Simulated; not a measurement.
# CO on a InP(001) slab cut from the P6_3mc phase: a probe moved over the surface at fixed height, part 2 of 2

A grid of calculations on CO on a InP(001) slab cut from the P6_3mc phase (8 atoms of substrate and one adsorbate in a 1 × 1 cell), to see where the energy is lowest and how it rises around there.

DFT PBE+D3(BJ), scalar-relativistic, plane waves, PAW. The steps go on from the part before.

### 7 Grid point (0/6, 3/6) of the map's two axes

The input, input.yaml:

```yaml
crystal:
  lattice:
    - [4.15918628, 0.0, 0.0]
    - [-2.07959314, 3.6019609775, 0.0]
    - [0.0, 0.0, 29.4784374348]
  atoms:
    - { symbol: P, position: [0.3333333333, 0.6666666667, 0.1356924026] }
    - { symbol: In, position: [0.6666666667, 0.3333333333, 0.1648188237] }
    - { symbol: P, position: [0.6666666667, 0.3333333333, 0.2515795718] }
    - { symbol: In, position: [0.3333333333, 0.6666666667, 0.2807059929] }
    - { symbol: P, position: [0.3333333333, 0.6666666667, 0.369238491] }
    - { symbol: In, position: [0.6666666667, 0.3333333333, 0.3965322581] }
    - { symbol: P, position: [0.6666666667, 0.3333333333, 0.4861869473] }
    - { symbol: In, position: [0.3333333333, 0.6666666667, 0.5132035057] }
    - { symbol: O, position: [0.3333333333, 1.1666666667, 0.6217574278] }
    - { symbol: C, position: [0.3333333333, 1.1666666667, 0.6607689935] }
basis:
  ecutwfc: 420
kpoints:
  mp_grid: { grid: [9, 9, 1] }
hamiltonian:
  xc: pbe
  pseudopotentials: { kind: paw, paw: { folder: soft_1 } }
  dispersion: d3bj
scf:
  occupations: { method: gaussian, width: 0.05 }
output:
  forces: true
  eigenvalues: true
efield:
  axis: 3
  dipole_correction: true
  ramp_width: 0.04
```

Run with:

```console
$ dft run input.yaml --threads 1 --pin off --max-ram 3072MiB --backend cpu --events-out ev --progress --plain --runs-dir out
```

The log of the run (excerpt; [...] marks lines left out):

```text
Warning: RAYON_NUM_THREADS=1 ignored (pool sized by the plan → 1); use --threads N
[...]
Pseudopotentials: kind: paw
Pseudopotential: P, paw, valence charge 5, recommended cutoff 420 eV (normal), <dir>
Pseudopotential: In, paw, valence charge 13, recommended cutoff 420 eV (normal), <dir>
Pseudopotential: O, paw, valence charge 6, recommended cutoff 420 eV (normal), <dir>
Pseudopotential: C, paw, valence charge 4, recommended cutoff 420 eV (normal), <dir>
Functional definition: PBE
[...]
Crystal: 10 atoms, lattice volume = 441.623 Å³
Basis set: ecut = 420 eV, 8493 PW (Γ), exchange–correlation on 60×60×400 points (8 copies of the dense FFT grid, shifted against one another)
Bands: 51, of which v1, the nominal top of the filled ones, is band 41 counted from 1 (40 counted from 0)
Symmetry: 2 space group operations
Space group: Cm (ITA 8), of the structure as read, at distance tolerance 7.6e-5 Å
[...]
SCF converged after 25 iterations
Free energy (F): -26232.811856 eV
[...]
E sigma→0 (E₀):  -26232.807049 eV
Entropy (-TS):   -0.009614 eV (-0.961 meV/atom)
Fermi energy:    1.318873 eV
Dipole field:    D = 0.074175 V/Å  (p = 0.181029 e·Å, saw-weighted, corrected)
Work function:   Φ+ = 3.9444 eV   Φ− = 6.1310 eV
Levels:          The Fermi level and band energies are counted from a zero that moves with the ramp; work functions are not
[...]
--- Forces (eV/Å), atoms counted from 1 ---
  atom   1  P     -0.00200370    -0.00115684     0.04517730
  atom   2  In    -0.00145090    -0.00083768    -0.49097619
  atom   3  P      0.00372110     0.00214838     0.66968544
  atom   4  In    -0.00188882    -0.00109051    -0.22789509
  atom   5  P     -0.00153401    -0.00088566     0.01661792
  atom   6  In    -0.01058530    -0.00611143    -0.00376614
  atom   7  P     -0.00415392    -0.00239827     0.01650929
  atom   8  In     0.02365238     0.01365571    -0.00419804
[...]
--- Band table (eV; the first three rows and the last of 25) ---
[...]
```

It took 2.1 min on 1 thread of Arm Neoverse V2, shared host; peak memory 0.75 GiB.

Read from this run: work function 3.94 eV (top face), 6.13 eV (bottom face); dipole along +c 0.181 e·Å per cell.

### 8 The run at (1/6, 2/6) of the map's two axes

Edit input.yaml of step 7 so:

```diff
@@ -14,4 +14,4 @@
     - { symbol: In, position: [0.3333333333, 0.6666666667, 0.5132035057] }
-    - { symbol: O, position: [0.3333333333, 1.1666666667, 0.6217574278] }
-    - { symbol: C, position: [0.3333333333, 1.1666666667, 0.6607689935] }
+    - { symbol: O, position: [0.5, 1.0, 0.6217574278] }
+    - { symbol: C, position: [0.5, 1.0, 0.6607689935] }
 basis:
```

Run with:

```console
$ dft run input.yaml --threads 1 --pin off --max-ram 3072MiB --backend cpu --events-out ev --progress --plain --runs-dir out
```

The log of the run (excerpt; [...] marks lines left out):

```text
Warning: RAYON_NUM_THREADS=1 ignored (pool sized by the plan → 1); use --threads N
[...]
Pseudopotentials: kind: paw
Pseudopotential: P, paw, valence charge 5, recommended cutoff 420 eV (normal), <dir>
Pseudopotential: In, paw, valence charge 13, recommended cutoff 420 eV (normal), <dir>
Pseudopotential: O, paw, valence charge 6, recommended cutoff 420 eV (normal), <dir>
Pseudopotential: C, paw, valence charge 4, recommended cutoff 420 eV (normal), <dir>
Functional definition: PBE
[...]
Crystal: 10 atoms, lattice volume = 441.623 Å³
Basis set: ecut = 420 eV, 8493 PW (Γ), exchange–correlation on 60×60×400 points (8 copies of the dense FFT grid, shifted against one another)
Bands: 51, of which v1, the nominal top of the filled ones, is band 41 counted from 1 (40 counted from 0)
Symmetry: 2 space group operations
Space group: Cm (ITA 8), of the structure as read, at distance tolerance 7.6e-5 Å
[...]
SCF converged after 27 iterations
Free energy (F): -26232.789988 eV
[...]
E sigma→0 (E₀):  -26232.785639 eV
Entropy (-TS):   -0.008698 eV (-0.870 meV/atom)
Fermi energy:    1.367877 eV
Dipole field:    D = 0.078619 V/Å  (p = 0.191875 e·Å, saw-weighted, corrected)
Work function:   Φ+ = 3.8139 eV   Φ− = 6.1314 eV
Levels:          The Fermi level and band energies are counted from a zero that moves with the ramp; work functions are not
[...]
--- Forces (eV/Å), atoms counted from 1 ---
  atom   1  P      0.00000000     0.00072799     0.04634870
  atom   2  In     0.00000000    -0.00159332    -0.49550402
  atom   3  P      0.00000000     0.00323574     0.67544161
  atom   4  In     0.00000000    -0.00156299    -0.23327624
  atom   5  P      0.00000000    -0.00004842     0.02205008
  atom   6  In     0.00000000    -0.00758030    -0.01403024
  atom   7  P      0.00000000    -0.00677051     0.02369662
  atom   8  In     0.00000000    -0.02637987    -0.05562164
[...]
--- Band table (eV; the first three rows and the last of 25) ---
[...]
```

It took 2.2 min on 1 thread of Arm Neoverse V2, shared host; peak memory 0.75 GiB.

From the log: work function 3.81 eV (top face), 6.13 eV (bottom face); dipole along +c 0.192 e·Å per cell.

### 9 Grid point (1/6, 4/6) of the map's two axes

Edit input.yaml of step 8 so:

```diff
@@ -14,4 +14,4 @@
     - { symbol: In, position: [0.3333333333, 0.6666666667, 0.5132035057] }
-    - { symbol: O, position: [0.5, 1.0, 0.6217574278] }
-    - { symbol: C, position: [0.5, 1.0, 0.6607689935] }
+    - { symbol: O, position: [0.5, 1.3333333333, 0.6217574278] }
+    - { symbol: C, position: [0.5, 1.3333333333, 0.6607689935] }
 basis:
@@ -29,2 +29,6 @@
   eigenvalues: true
+  write_density: true
+  write_potential: true
+  elf: true
+  volumetric_format: npy
 efield:
```

Run with:

```console
$ dft run input.yaml --threads 1 --pin off --max-ram 3072MiB --backend cpu --events-out ev --progress --plain --runs-dir out
```

The log of the run (excerpt; [...] marks lines left out):

```text
[...]
WARN: The output density's exchange-correlation potential varies sharply where the density is thin. Do not read a vacuum level from v_tot or v_xc, or from such a field of the output density. On a cell that repeats whose density bears no net charge and no dipole along the vacuum's axis use [...]
SCF converged after 23 iterations
Free energy (F): -26232.807222 eV
[...]
E sigma→0 (E₀):  -26232.802687 eV
Entropy (-TS):   -0.009069 eV (-0.907 meV/atom)
Fermi energy:    1.319868 eV
Dipole field:    D = 0.074257 V/Å  (p = 0.181228 e·Å, saw-weighted, corrected)
Work function:   Φ+ = 3.9401 eV   Φ− = 6.1291 eV
Levels:          The Fermi level and band energies are counted from a zero that moves with the ramp; work functions are not
[...]
--- Forces (eV/Å), atoms counted from 1 ---
  atom   1  P     -0.00080225    -0.00100429     0.04558227
  atom   2  In    -0.00124384     0.00002010    -0.49081306
  atom   3  P      0.00320476     0.00065409     0.66816289
  atom   4  In    -0.00145844    -0.00023313    -0.22543617
  atom   5  P     -0.00063640    -0.00043571     0.01388942
  atom   6  In    -0.00717242    -0.00116607     0.00019757
  atom   7  P     -0.00422367     0.00049915     0.00701131
  atom   8  In     0.00436755     0.01217255    -0.01124272
[...]
--- Band table (eV; the first three rows and the last of 41) ---
[...]
```

Run time: 3.8 min. Hardware: 1 thread of Arm Neoverse V2, shared host; peak memory 0.93 GiB.

From the log: work function 3.94 eV (top face), 6.13 eV (bottom face); dipole along +c 0.181 e·Å per cell.

Density in a lattice plane of the grid's cell (edges 4.16 and 29.48 Å, at 0.333 of the third edge), which holds In and P and O and C.

Ten even steps from '0' (0.00 e/Å³) to '9' (10.25 e/Å³):
```
000000
000000
000000
000000
000000
000000
000200
000100
000000
000000
000000
000292
000000
000000
000000
000000
000151
000000
000000
000000
```
Columns run along the first of these edges and rows up along the second, over one cell in 6 and 20 even steps from the bottom left corner. Atoms in the plane (fractional): In at (0.67, 0.16), P at (0.67, 0.25), In at (0.67, 0.40), P at (0.67, 0.49), O at (0.50, 0.62), C at (0.50, 0.66).

ELF in the same plane.

Ten even steps from '0' (0.00) to '9' (0.99):
```
000000
000000
000000
000000
002420
059995
026562
007970
232111
424808
202686
343101
454111
222343
515707
101222
464202
353000
000000
000000
```
Columns run along the first of these edges and rows up along the second, over one cell in 6 and 20 even steps from the bottom left corner. Atoms in the plane (fractional): In at (0.67, 0.16), P at (0.67, 0.25), In at (0.67, 0.40), P at (0.67, 0.49), O at (0.50, 0.62), C at (0.50, 0.66).

Both are smooth fields of the valence electrons: close to the nuclei they are not physical.

Outside the cores ELF peaks at 1.00 beside C, off the lines to its neighbours, 0.8 Å from C; 0.94 beside P, off the lines to its neighbours, 1.0 Å from P; 0.92 beside O, off the lines to its neighbours, 0.6 Å from O.

### 10 Grid point (3/6, 2/6) of the map's two axes

Edit input.yaml of step 9 so:

```diff
@@ -14,4 +14,4 @@
     - { symbol: In, position: [0.3333333333, 0.6666666667, 0.5132035057] }
-    - { symbol: O, position: [0.5, 1.3333333333, 0.6217574278] }
-    - { symbol: C, position: [0.5, 1.3333333333, 0.6607689935] }
+    - { symbol: O, position: [0.8333333333, 1.0, 0.6217574278] }
+    - { symbol: C, position: [0.8333333333, 1.0, 0.6607689935] }
 basis:
@@ -29,6 +29,2 @@
   eigenvalues: true
-  write_density: true
-  write_potential: true
-  elf: true
-  volumetric_format: npy
 efield:
```

Run with:

```console
$ dft run input.yaml --threads 1 --pin off --max-ram 3072MiB --backend cpu --events-out ev --progress --plain --runs-dir out
```

The log of the run (excerpt; [...] marks lines left out):

```text
[...]
SCF converged after 23 iterations
Free energy (F): -26232.813770 eV
[...]
E sigma→0 (E₀):  -26232.809195 eV
Entropy (-TS):   -0.009149 eV (-0.915 meV/atom)
Fermi energy:    1.325631 eV
Dipole field:    D = 0.075021 V/Å  (p = 0.183095 e·Å, saw-weighted, corrected)
Work function:   Φ+ = 3.9209 eV   Φ− = 6.1324 eV
Levels:          The Fermi level and band energies are counted from a zero that moves with the ramp; work functions are not
[...]
--- Forces (eV/Å), atoms counted from 1 ---
  atom   1  P      0.00183347    -0.00024355     0.04536961
  atom   2  In     0.00103143    -0.00023883    -0.49173536
  atom   3  P     -0.00251213     0.00092033     0.67059722
  atom   4  In     0.00097994    -0.00056434    -0.22818187
  atom   5  P      0.00096435    -0.00021898     0.01692724
  atom   6  In     0.00648429    -0.00232607    -0.00850210
  atom   7  P      0.00239832    -0.00126532     0.02764481
  atom   8  In    -0.02671216    -0.00446351    -0.00528603
[...]
--- Band table (eV; the first three rows and the last of 41) ---
[...]
```

Wall time 3.2 min (1 thread of Arm Neoverse V2, shared host); peak memory 0.94 GiB.

This gives work function 3.92 eV (top face), 6.13 eV (bottom face); dipole along +c 0.183 e·Å per cell.

### 11 The map

10 points were computed, 26 more follow by symmetry. Energies in meV, from the lowest computed point:

```tsv
position of O9 along the second surface vector, from above In8 ↓, position of O9 along the first surface vector, from above In8 →	0/6	1/6	2/6	3/6	4/6	5/6
5/6	53.0	29.2	12.0	12.0	29.2	53.0
4/6	19.8	12.0	9.3	12.0	19.8	25.4
3/6	7.4	12.0	12.0	7.4	5.5	5.5
2/6	19.8	29.2	19.8	5.5	0.0	5.5
1/6	53.0	53.0	25.4	5.5	5.5	25.4
0/6	80.1	53.0	19.8	7.4	19.8	53.0
```

On the same grid, dipole moment (e·Å):

```
position of O9 along the second surface vector, from above In8 ↓, position of O9 along the first surface vector, from above In8 →    0/6    1/6    2/6    3/6    4/6    5/6
                                                                                                                              5/6  0.208  0.192  0.181  0.181  0.192  0.208
                                                                                                                              4/6  0.188  0.181  0.179  0.181  0.188  0.193
                                                                                                                              3/6  0.181  0.181  0.181  0.181  0.183  0.183
                                                                                                                              2/6  0.188  0.192  0.188  0.183  0.181  0.183
                                                                                                                              1/6  0.208  0.208  0.193  0.183  0.183  0.193
                                                                                                                              0/6  0.232  0.208  0.188  0.181  0.188  0.208
```

On the same grid, work function of the top face (eV):

```tsv
position of O9 along the second surface vector, from above In8 ↓, position of O9 along the first surface vector, from above In8 →	0/6	1/6	2/6	3/6	4/6	5/6
5/6	3.62	3.81	3.94	3.94	3.81	3.62
4/6	3.86	3.94	3.97	3.94	3.86	3.81
3/6	3.94	3.94	3.94	3.94	3.92	3.92
2/6	3.86	3.81	3.86	3.92	3.94	3.92
1/6	3.62	3.62	3.81	3.92	3.92	3.81
0/6	3.34	3.62	3.86	3.94	3.86	3.62
```

Energy (meV) at eleven even steps along the easiest path on the interpolated surface, from (4/6, 2/6) of the map's two axes: 0.0, 1.2, 3.7, 6.3, 8.6, 9.7, 9.8, 9.7, 8.8, 4.0, 0.0.

### 12 Summary of results

This closing draws on all 2 parts.

| quantity | value |
| --- | --- |
| lowest point | a threefold hollow, (4/6, 2/6) of the map's two axes |
| highest computed point | (0/6, 0/6) of the map's two axes, 80.1 meV above the lowest |
| dipole moment (e·Å) | 0.179 at (2/6, 4/6) of the map's two axes to 0.232 at (0/6, 0/6) of the map's two axes; 0.181 at the lowest point |
| work function of the top face (eV) | 3.34 at (0/6, 0/6) of the map's two axes to 3.97 at (2/6, 4/6) of the map's two axes; 3.94 at the lowest point |
| time for all points | 24 min on 1 thread, shared host |

What this shows: The lowest computed point is at a threefold hollow, (4/6, 2/6) of the map's two axes. The highest computed point, the top site over a surface In atom, (0/6, 0/6) of the map's two axes, lies 80.1 meV above the lowest. On the interpolated surface the easiest way out of the lowest well to its copy in the next cell or period passes a barrier of about 9.8 meV. The host is rigid and the atom is kept to this plane, so wells and barriers of the map are not those of diffusion. The final runs have no spin polarisation, so a magnetic state may lie lower.
